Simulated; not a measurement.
# C2H6F2MoN2: one molecule under many settings

How do the results and run time of C2H6F2MoN2 respond when the settings are drawn wide?

The runs use an electronic-structure code, Gaussian basis; the settings change from run to run.

## (1) The molecule

An earlier PBE0-D4 in a triple-zeta def2 set relaxation fixed the geometry. Mo takes a core potential in def2 sets; no spin-orbit term is included.

SMILES `C[N]=[Mo]([F])([F])=[N]C`, 13 atoms, charge 0, spin multiplicity 1.

Atoms are counted from 1 here; the program's logs count them from 0.

Bond lengths: C1–N2 1.419 Å, C1–H8 1.095 Å, C1–H9 1.095 Å, C1–H10 1.095 Å, N2–Mo3 1.716 Å, Mo3–F4 1.870 Å, Mo3–F5 1.870 Å, Mo3–N6 1.716 Å, N6–C7 1.419 Å, C7–H11 1.095 Å, C7–H12 1.095 Å, C7–H13 1.095 Å. Angles: N2–C1–H8 111.7°, N2–C1–H9 110.0°, N2–C1–H10 110.0°, H8–C1–H9 108.5°, H8–C1–H10 108.5°, H9–C1–H10 108.1°, C1–N2–Mo3 158.6°, N2–Mo3–F4 107.9°, N2–Mo3–F5 107.9°, N2–Mo3–N6 107.3°, F4–Mo3–F5 117.5°, F4–Mo3–N6 107.9°, F5–Mo3–N6 107.9°, Mo3–N6–C7 158.6°, N6–C7–H11 110.0°, N6–C7–H12 110.0°, N6–C7–H13 111.7°, H11–C7–H12 108.1° and more.

Coordinates:

```mol
C2H6F2MoN2
  3D, bonds by distance, orders not assigned

 13 12  0  0  0  0  0  0  0  0999 V2000
    0.8380    0.3388    2.0612 C   0  0
    0.3714    1.0689    0.9376 N   0  0
   -0.2704    1.3536   -0.6279 Mo  0  0
   -1.9243    2.2028   -0.4259 F   0  0
    1.0364    2.2363   -1.6333 F   0  0
   -0.5481   -0.1772   -1.3513 N   0  0
   -0.5851   -1.5896   -1.4811 C   0  0
    0.7812   -0.7419    1.8944 H   0  0
    0.2386    0.5857    2.9432 H   0  0
    1.8789    0.6029    2.2731 H   0  0
    0.0287   -1.9036   -2.3314 H   0  0
   -1.6122   -1.9220   -1.6626 H   0  0
   -0.2126   -2.0893   -0.5808 H   0  0
  1  2  8  0
  2  3  8  0
  3  4  8  0
  3  5  8  0
  3  6  8  0
  6  7  8  0
  1  8  8  0
  1  9  8  0
  1 10  8  0
  7 11  8  0
  7 12  8  0
  7 13  8  0
M  END
```

## (2) SPW92/x2c-TZVPPall

Options: charge +1, multiplicity 2, the search for lower states set to off.

Contents of in.yaml:

```yaml
crystal:
  periodic: [false, false, false]
  atoms:
    - {symbol: C, position_ang: [0.837985, 0.338810, 2.061194]}
    - {symbol: N, position_ang: [0.371370, 1.068859, 0.937617]}
    - {symbol: Mo, position_ang: [-0.270382, 1.353585, -0.627936]}
    - {symbol: F, position_ang: [-1.924344, 2.202792, -0.425913]}
    - {symbol: F, position_ang: [1.036360, 2.236292, -1.633327]}
    - {symbol: N, position_ang: [-0.548106, -0.177242, -1.351339]}
    - {symbol: C, position_ang: [-0.585137, -1.589646, -1.481138]}
    - {symbol: H, position_ang: [0.781151, -0.741881, 1.894365]}
    - {symbol: H, position_ang: [0.238578, 0.585728, 2.943211]}
    - {symbol: H, position_ang: [1.878925, 0.602906, 2.273130]}
    - {symbol: H, position_ang: [0.028697, -1.903615, -2.331367]}
    - {symbol: H, position_ang: [-1.612201, -1.922029, -1.662589]}
    - {symbol: H, position_ang: [-0.212593, -2.089260, -0.580809]}
basis:
  gaussian: {orbitals: x2c-TZVPPall}
total_charge: 1
magnetization: {spin_polarized: true, initial_magnetization: 1}
hamiltonian: {xc: {name: SPW92}}
scf: {lower_state_search: off}
```

The run is started by

```
$ dft run in.yaml --threads 2 --pin off --events-out ev --progress --plain --max-ram 32768MiB --backend cuda --devices 0, --max-vram 18GiB
```

What it wrote:

```text
Functional definition: SPW92
  name "SPW92"
  cite "Dirac, Proc. Camb. Phil. Soc. 26, 376 (1930) doi:10.1017/S0305004100016108"
  cite "Slater, Phys. Rev. 81, 385 (1951) doi:10.1103/PhysRev.81.385"
  cite "Perdew & Wang, Phys. Rev. B 45, 13244 (1992) doi:10.1103/PhysRevB.45.13244"
  exchange = slater_x
  correlation = pw_c
these checks for a lower state are left out or cut short: stability, starts, cluster_reference, orbital_swaps, neighbouring_geometries, increment
1867 factors; their error is unknown
mean field evaluation 1: about -120520.1928 eV, gradient 9.4e1 eV
mean field evaluation 2: about -120252.5848 eV, gradient 2.8e2 eV
mean field evaluation 4: about -120531.5993 eV, gradient 7.4e1 eV
mean field evaluation 8: about -120550.9606 eV, gradient 4.9e0 eV
mean field evaluation 16: about -120551.0413 eV, gradient 4.6e-2 eV
mean field evaluation 32: about -120551.0413 eV, gradient 5.2e-6 eV
mean field -120551.04129517 eV, -4430.1690551669 hartree, gradient 5.2e-6 eV, S^2 0.757997; 0 other end points of the search recorded, 0 dependent functions left out
reference -120551.04135866 eV, -4430.1690575002 hartree; 46, 45 occupied and 303, 304 virtual orbitals, 1867 factors
Total energy: -120551.04135866 eV, -4430.1690575002 hartree
Relativity: scalar
Checks for a lower state left out: stability, starts, cluster_reference, orbital_swaps, neighbouring_geometries, increment
```

Run time: 18 s. Hardware: 1 × H100 (card shared with other runs) with 2 threads of AMD EPYC 7R13, shared host; peak host memory 0.9 GiB.

⟨S²⟩ 0.758.

## (3) revPBE/def2-TZVPP

This run has atoms shaken by 0.08 Å.

Contents of in.yaml:

```yaml
crystal:
  periodic: [false, false, false]
  atoms:
    - {symbol: C, position_ang: [0.719192, 0.348561, 1.990000]}
    - {symbol: N, position_ang: [0.324004, 1.131194, 1.047208]}
    - {symbol: Mo, position_ang: [-0.256725, 1.322350, -0.572987]}
    - {symbol: F, position_ang: [-1.978947, 2.157981, -0.412506]}
    - {symbol: F, position_ang: [0.978710, 2.266887, -1.660293]}
    - {symbol: N, position_ang: [-0.465436, -0.279555, -1.437994]}
    - {symbol: C, position_ang: [-0.653646, -1.608544, -1.350138]}
    - {symbol: H, position_ang: [0.677060, -0.746914, 1.950207]}
    - {symbol: H, position_ang: [0.130305, 0.594683, 2.967365]}
    - {symbol: H, position_ang: [1.854168, 0.453526, 2.323835]}
    - {symbol: H, position_ang: [0.073204, -1.806858, -2.253552]}
    - {symbol: H, position_ang: [-1.579626, -1.823791, -1.722062]}
    - {symbol: H, position_ang: [-0.274687, -1.950398, -0.634102]}
basis:
  gaussian: {orbitals: def2-TZVPP}
hamiltonian: {xc: {name: revPBE}}
output: {forces: true}
```

The command is unchanged.

What it wrote, cut to the lines that bear on the results:

```text
Functional definition: revPBE
  name "revPBE"
  cite "Zhang & Yang, Phys. Rev. Lett. 80, 890 (1998) doi:10.1103/PhysRevLett.80.890"
  cite "Perdew, Burke & Ernzerhof, Phys. Rev. Lett. 77, 3865 (1996) doi:10.1103/PhysRevLett.77.3865"
[...]
1635 factors; their error is unknown
[...]
mean field -12446.09552194 eV, -457.3855741646 hartree, gradient 1.9e-5 eV, S^2 0.000000; 0 other end points of the search recorded, 0 dependent functions left out
[...]
reference -12446.09562011 eV, -457.3855777725 hartree; 32, 32 occupied and 294, 294 virtual orbitals, 1635 factors
Total energy: -12446.09562011 eV, -457.3855777725 hartree
Atom 0 at     0.719192     0.348561     1.990000 Å, force     2.984703    -2.442732     7.491365 eV/Å
Atom 1 at     0.324004     1.131194     1.047208 Å, force    -1.087824     1.845024    -4.329163 eV/Å
[...]
Atom 3 at    -1.978947     2.157981    -0.412506 Å, force     0.467779    -0.306740    -0.072718 eV/Å
Atom 4 at     0.978710     2.266887    -1.660293 Å, force     0.078540     0.012582     0.278744 eV/Å
Atom 5 at    -0.465436    -0.279555    -1.437994 Å, force     0.074189     7.083938     3.054431 eV/Å
Atom 6 at    -0.653646    -1.608544    -1.350138 Å, force    -0.924858     3.599710   -12.846144 eV/Å
Atom 7 at     0.677060    -0.746914     1.950207 Å, force    -0.550383    -0.371900    -0.798515 eV/Å
Atom 8 at     0.130305     0.594683     2.967365 Å, force     0.789831    -0.334435    -0.859319 eV/Å
Atom 9 at     1.854168     0.453526     2.323835 Å, force    -1.507200     0.350631    -0.536722 eV/Å
Atom 10 at     0.073204    -1.806858    -2.253552 Å, force    -0.909948    -1.352611     0.943904 eV/Å
Atom 11 at    -1.579626    -1.823791    -1.722062 Å, force    -2.932636    -1.439397    -0.410764 eV/Å
Atom 12 at    -0.274687    -1.950398    -0.634102 Å, force     4.935645    -5.977278    11.198284 eV/Å
Dipole moment:     0.121311    -0.741315     0.332063 e Å
```

Run time: 13 s. Hardware: 1 × H100 (card shared with other runs) with 2 threads of AMD EPYC 7R13, shared host; peak host memory 0.84 GiB.

Largest force 13.619 eV/Å, dipole 3.94 D.

## (4) revPBE/def2-TZVPP

This run has D3(BJ) with three-body dispersion, relativity set to scalar, high accuracy.

Contents of in.yaml:

```yaml
crystal:
  periodic: [false, false, false]
  atoms:
    - {symbol: C, position_ang: [0.837985, 0.338810, 2.061194]}
    - {symbol: N, position_ang: [0.371370, 1.068859, 0.937617]}
    - {symbol: Mo, position_ang: [-0.270382, 1.353585, -0.627936]}
    - {symbol: F, position_ang: [-1.924344, 2.202792, -0.425913]}
    - {symbol: F, position_ang: [1.036360, 2.236292, -1.633327]}
    - {symbol: N, position_ang: [-0.548106, -0.177242, -1.351339]}
    - {symbol: C, position_ang: [-0.585137, -1.589646, -1.481138]}
    - {symbol: H, position_ang: [0.781151, -0.741881, 1.894365]}
    - {symbol: H, position_ang: [0.238578, 0.585728, 2.943211]}
    - {symbol: H, position_ang: [1.878925, 0.602906, 2.273130]}
    - {symbol: H, position_ang: [0.028697, -1.903615, -2.331367]}
    - {symbol: H, position_ang: [-1.612201, -1.922029, -1.662589]}
    - {symbol: H, position_ang: [-0.212593, -2.089260, -0.580809]}
basis:
  gaussian: {orbitals: def2-TZVPP}
hamiltonian: {xc: {name: revPBE}, dispersion: d3bjatm, pseudopotentials: {relativity: scalar}}
accuracy: high
output: {forces: true}
```

Launched as before.

What it wrote, cut to the lines that bear on the results:

```text
Functional definition: revPBE
  name "revPBE"
  cite "Zhang & Yang, Phys. Rev. Lett. 80, 890 (1998) doi:10.1103/PhysRevLett.80.890"
  cite "Perdew, Burke & Ernzerhof, Phys. Rev. Lett. 77, 3865 (1996) doi:10.1103/PhysRevLett.77.3865"
[...]
5827 factors; integrals over basis functions are off by at most 3.4e-7 eV
[...]
mean field -12455.81530718 eV, -457.7427696840 hartree, gradient 5.3e-8 eV, S^2 0.000000; 0 other end points of the search recorded, 0 dependent functions left out
[...]
reference -12455.81531600 eV, -457.7427700082 hartree; 32, 32 occupied and 294, 294 virtual orbitals, 5827 factors
Total energy: -12456.55563273 eV, -457.7699761461 hartree
Relativity: scalar
Atom 0 at     0.837985     0.338810     2.061194 Å, force     0.051168    -0.087242     0.122698 eV/Å
Atom 1 at     0.371370     1.068859     0.937617 Å, force     0.300657     0.035516     0.738625 eV/Å
[...]
Atom 3 at    -1.924344     2.202792    -0.425913 Å, force    -0.609607     0.299315     0.082025 eV/Å
Atom 4 at     1.036360     2.236292    -1.633327 Å, force     0.487063     0.311643    -0.365406 eV/Å
Atom 5 at    -0.548106    -0.177242    -1.351339 Å, force    -0.183451    -0.620649    -0.467064 eV/Å
Atom 6 at    -0.585137    -1.589646    -1.481138 Å, force    -0.001884    -0.159510    -0.008734 eV/Å
Atom 7 at     0.781151    -0.741881     1.894365 Å, force    -0.004994    -0.253470    -0.018726 eV/Å
Atom 8 at     0.238578     0.585728     2.943211 Å, force    -0.125836     0.039594     0.224362 eV/Å
Atom 9 at     1.878925     0.602906     2.273130 Å, force     0.246091     0.043454     0.072453 eV/Å
Atom 10 at     0.028697    -1.903615    -2.331367 Å, force     0.138216    -0.101973    -0.194656 eV/Å
Atom 11 at    -1.612201    -1.922029    -1.662589 Å, force    -0.232833    -0.106169    -0.043426 eV/Å
Atom 12 at    -0.212593    -2.089260    -0.580809 Å, force     0.082454    -0.134685     0.198469 eV/Å
Dipole moment:     0.134051    -0.668540     0.310108 e Å
```

Wall time 17 s (1 × H100 (card shared with other runs) with 2 threads of AMD EPYC 7R13, shared host); peak host memory 1.4 GiB.

Largest force 0.823 eV/Å, dipole 3.60 D.

## (5) LC-wPBE/def2-SVPD

This run has unrestricted orbitals, atoms shaken by 0.15 Å, relativity set to scalar, high accuracy, the search for lower states set to full.

Contents of in.yaml:

```yaml
crystal:
  periodic: [false, false, false]
  atoms:
    - {symbol: C, position_ang: [1.045246, 0.284593, 1.773375]}
    - {symbol: N, position_ang: [0.619543, 1.289243, 0.904196]}
    - {symbol: Mo, position_ang: [-0.234999, 1.365901, -0.525150]}
    - {symbol: F, position_ang: [-1.791972, 2.480001, -0.484749]}
    - {symbol: F, position_ang: [1.258038, 2.236624, -1.510368]}
    - {symbol: N, position_ang: [-0.574774, 0.163203, -1.406775]}
    - {symbol: C, position_ang: [-0.325277, -1.774863, -1.758067]}
    - {symbol: H, position_ang: [0.741025, -0.813985, 1.979778]}
    - {symbol: H, position_ang: [0.297327, 0.589755, 2.570613]}
    - {symbol: H, position_ang: [1.514062, 0.664905, 2.425645]}
    - {symbol: H, position_ang: [0.121271, -1.962933, -2.441921]}
    - {symbol: H, position_ang: [-1.675800, -2.050862, -1.837305]}
    - {symbol: H, position_ang: [-0.024118, -2.022903, -0.707498]}
basis:
  gaussian: {orbitals: def2-SVPD}
magnetization: {spin_polarized: true, initial_magnetization: 0}
hamiltonian: {xc: {name: LC-wPBE}, pseudopotentials: {relativity: scalar}}
accuracy: high
scf: {lower_state_search: full}
output: {forces: true}
```

The run is started by

```
$ dft run in.yaml --threads 2 --pin off --events-out ev --progress --plain --max-ram 32768MiB --backend cpu
```

What it wrote, cut to the lines that bear on the results:

```text
Functional definition: LC-wPBE
  name "LC-wPBE"
  cite "Vydrov & Scuseria, J. Chem. Phys. 125, 234109 (2006) doi:10.1063/1.2409292"
  cite "Heyd & Scuseria, J. Chem. Phys. 120, 7274 (2004) doi:10.1063/1.1668634"
  cite "Ernzerhof & Perdew, J. Chem. Phys. 109, 3313 (1998) doi:10.1063/1.476928"
  cite "Perdew, Burke & Ernzerhof, Phys. Rev. Lett. 77, 3865 (1996) doi:10.1103/PhysRevLett.77.3865"
  parent pbe
[...]
4351 factors; integrals over basis functions are off by at most 3.3e-9 eV
1119 factors; integrals over basis functions are off by at most 2.4e-9 eV
[...]
mean field -12427.38494183 eV, -456.6979730282 hartree, gradient 5.6e-8 eV, S^2 0.000000; 4 other end points of the search recorded, 0 dependent functions left out
[...]
reference -12427.38494183 eV, -456.6979730282 hartree; 32, 32 occupied and 176, 176 virtual orbitals, 4351 factors
[...]
Atom 3 at    -1.791972     2.480001    -0.484749 Å, force     0.283827    -0.335571     0.343790 eV/Å
Atom 4 at     1.258038     2.236624    -1.510368 Å, force    -1.503605    -0.681563     0.416001 eV/Å
Atom 5 at    -0.574774     0.163203    -1.406775 Å, force    -1.402061   -16.448870    -6.883495 eV/Å
Atom 6 at    -0.325277    -1.774863    -1.758067 Å, force   -16.873579     6.865759    18.590083 eV/Å
Atom 7 at     0.741025    -0.813985     1.979778 Å, force     1.111800     1.203664    -1.974113 eV/Å
Atom 8 at     0.297327     0.589755     2.570613 Å, force    -0.843943    -0.702592    -0.097039 eV/Å
Atom 9 at     1.514062     0.664905     2.425645 Å, force    10.024409     4.663257     8.883865 eV/Å
Atom 10 at     0.121271    -1.962933    -2.441921 Å, force    10.874128    -3.692808   -16.244318 eV/Å
Atom 11 at    -1.675800    -2.050862    -1.837305 Å, force     4.932164     0.888695     0.015806 eV/Å
Atom 12 at    -0.024118    -2.022903    -0.707498 Å, force     0.153765     0.081587    -1.325367 eV/Å
Dipole moment:    -0.152163    -1.527552     0.315549 e Å
```

It took 2.1 min on 2 threads of AMD EPYC 7R13, shared host; peak memory 1.9 GiB.

Largest force 26.028 eV/Å, dipole 7.53 D, ⟨S²⟩ 0.000.

## (6) wB97/def2-TZVP

This run has multiplicity 3, relativity set to none.

Contents of in.yaml:

```yaml
crystal:
  periodic: [false, false, false]
  atoms:
    - {symbol: C, position_ang: [0.837985, 0.338810, 2.061194]}
    - {symbol: N, position_ang: [0.371370, 1.068859, 0.937617]}
    - {symbol: Mo, position_ang: [-0.270382, 1.353585, -0.627936]}
    - {symbol: F, position_ang: [-1.924344, 2.202792, -0.425913]}
    - {symbol: F, position_ang: [1.036360, 2.236292, -1.633327]}
    - {symbol: N, position_ang: [-0.548106, -0.177242, -1.351339]}
    - {symbol: C, position_ang: [-0.585137, -1.589646, -1.481138]}
    - {symbol: H, position_ang: [0.781151, -0.741881, 1.894365]}
    - {symbol: H, position_ang: [0.238578, 0.585728, 2.943211]}
    - {symbol: H, position_ang: [1.878925, 0.602906, 2.273130]}
    - {symbol: H, position_ang: [0.028697, -1.903615, -2.331367]}
    - {symbol: H, position_ang: [-1.612201, -1.922029, -1.662589]}
    - {symbol: H, position_ang: [-0.212593, -2.089260, -0.580809]}
basis:
  gaussian: {orbitals: def2-TZVP}
magnetization: {spin_polarized: true, initial_magnetization: 2}
hamiltonian: {xc: {name: wB97}, pseudopotentials: {relativity: none}}
output: {forces: true}
```

The command is unchanged.

What it wrote, cut to the lines that bear on the results:

```text
Functional definition: wB97
  name "wB97"
  cite "Chai & Head-Gordon, J. Chem. Phys. 128, 084106 (2008) doi:10.1063/1.2834918"
  cite "Becke, J. Chem. Phys. 107, 8554 (1997) doi:10.1063/1.475007"
[...]
  # The coefficients of nought are those of the uniform gas.
[...]
      + integral(e_c_pw_opposite_spin*poly(b97_u_opposite, 1, cos1, cos2, cos3, cos4))
1554 factors; their error is unknown
508 factors; integrals over basis functions are off by at most 1.7e-5 eV
[...]
mean field -12443.72721069 eV, -457.2985403316 hartree, gradient 1.8e-5 eV, S^2 2.032135; 6 other end points of the search recorded, 0 dependent functions left out
[...]
reference -12443.72719293 eV, -457.2985396789 hartree; 33, 31 occupied and 229, 231 virtual orbitals, 1554 factors
Total energy: -12443.72719293 eV, -457.2985396789 hartree
[...]
Atom 3 at    -1.924344     2.202792    -0.425913 Å, force    -0.849258     0.346315     0.152645 eV/Å
Atom 4 at     1.036360     2.236292    -1.633327 Å, force     0.706870     0.363825    -0.482064 eV/Å
Atom 5 at    -0.548106    -0.177242    -1.351339 Å, force    -0.065637    -4.221977    -0.278275 eV/Å
Atom 6 at    -0.585137    -1.589646    -1.481138 Å, force    -0.416789    -0.004175    -1.022294 eV/Å
Atom 7 at     0.781151    -0.741881     1.894365 Å, force    -0.082196    -0.060622    -0.202309 eV/Å
Atom 8 at     0.238578     0.585728     2.943211 Å, force    -0.016425    -0.122631     0.057788 eV/Å
Atom 9 at     1.878925     0.602906     2.273130 Å, force     0.054047    -0.121724     0.028927 eV/Å
Atom 10 at     0.028697    -1.903615    -2.331367 Å, force     0.062492    -0.109902     0.050831 eV/Å
Atom 11 at    -1.612201    -1.922029    -1.662589 Å, force    -0.007004    -0.110774     0.079207 eV/Å
Atom 12 at    -0.212593    -2.089260    -0.580809 Å, force     0.065722     0.140056     0.165237 eV/Å
Dipole moment:     0.178346    -0.889671     0.412665 e Å
```

Wall time 93 s (2 threads of AMD EPYC 7R13, shared host); peak memory 1.5 GiB.

Largest force 5.930 eV/Å, dipole 4.79 D, ⟨S²⟩ 2.032.

## (7) r2SCAN/def2-TZVP

Set apart from the defaults: charge +1, multiplicity 2, coordinates scaled by 0.96.

Contents of in.yaml:

```yaml
crystal:
  periodic: [false, false, false]
  atoms:
    - {symbol: C, position_ang: [0.804465, 0.325257, 1.978746]}
    - {symbol: N, position_ang: [0.356515, 1.026104, 0.900112]}
    - {symbol: Mo, position_ang: [-0.259567, 1.299442, -0.602818]}
    - {symbol: F, position_ang: [-1.847370, 2.114681, -0.408876]}
    - {symbol: F, position_ang: [0.994906, 2.146840, -1.567994]}
    - {symbol: N, position_ang: [-0.526182, -0.170152, -1.297285]}
    - {symbol: C, position_ang: [-0.561732, -1.526060, -1.421893]}
    - {symbol: H, position_ang: [0.749905, -0.712206, 1.818590]}
    - {symbol: H, position_ang: [0.229035, 0.562299, 2.825483]}
    - {symbol: H, position_ang: [1.803768, 0.578790, 2.182205]}
    - {symbol: H, position_ang: [0.027549, -1.827471, -2.238113]}
    - {symbol: H, position_ang: [-1.547713, -1.845147, -1.596085]}
    - {symbol: H, position_ang: [-0.204089, -2.005690, -0.557576]}
basis:
  gaussian: {orbitals: def2-TZVP}
total_charge: 1
magnetization: {spin_polarized: true, initial_magnetization: 1}
hamiltonian: {xc: {name: r2SCAN}}
output: {forces: true}
```

Launched as before.

What it wrote, cut to the lines that bear on the results:

```text
Functional definition: r2SCAN
  name "r2SCAN"
  cite "Furness, Kaplan, Ning, Perdew & Sun, J. Phys. Chem. Lett. 11, 8208 (2020) doi:10.1021/acs.jpclett.0c02405"
  cite "Furness, Kaplan, Ning, Perdew & Sun, J. Phys. Chem. Lett. 11, 9248 (2020) doi:10.1021/acs.jpclett.0c03077"
  parent r2scan
[...]
1554 factors; their error is unknown
[...]
mean field -12436.17049967 eV, -457.0208363236 hartree, gradient 1.2e-5 eV, S^2 0.778183; 5 other end points of the search recorded, 0 dependent functions left out
[...]
reference -12436.17051898 eV, -457.0208370334 hartree; 32, 31 occupied and 230, 231 virtual orbitals, 1554 factors
Total energy: -12436.17051898 eV, -457.0208370334 hartree
Atom 0 at     0.804465     0.325257     1.978746 Å, force     0.455593     1.371543     1.149363 eV/Å
Atom 1 at     0.356515     1.026104     0.900112 Å, force     1.530473    -3.326212     3.662204 eV/Å
[...]
Atom 3 at    -1.847370     2.114681    -0.408876 Å, force    -1.458789     0.715786     0.196391 eV/Å
Atom 4 at     0.994906     2.146840    -1.567994 Å, force     1.165746     0.745397    -0.874142 eV/Å
Atom 5 at    -0.526182    -0.170152    -1.297285 Å, force     0.172062    -5.168157     0.278206 eV/Å
Atom 6 at    -0.561732    -1.526060    -1.421893 Å, force    -0.691749    -0.182239    -1.702573 eV/Å
Atom 7 at     0.749905    -0.712206     1.818590 Å, force    -0.192771    -1.749957    -0.515271 eV/Å
Atom 8 at     0.229035     0.562299     2.825483 Å, force    -0.965930     0.170941     1.449451 eV/Å
Atom 9 at     1.803768     0.578790     2.182205 Å, force     1.700554     0.199226     0.360046 eV/Å
Atom 10 at     0.027549    -1.827471    -2.238113 Å, force     1.064773    -0.660858    -1.220108 eV/Å
Atom 11 at    -1.547713    -1.845147    -1.596085 Å, force    -1.601413    -0.691002    -0.133369 eV/Å
Atom 12 at    -0.204089    -2.005690    -0.557576 Å, force     0.660085    -0.595371     1.603732 eV/Å
Dipole moment:     0.225253    -1.123721     0.521248 e Å
```

Run time: 40 s. Hardware: 2 threads of AMD EPYC 7R13, shared host; peak memory 1 GiB.

Largest force 10.275 eV/Å, ⟨S²⟩ 0.778.

(Continued in part 2 of 2.)
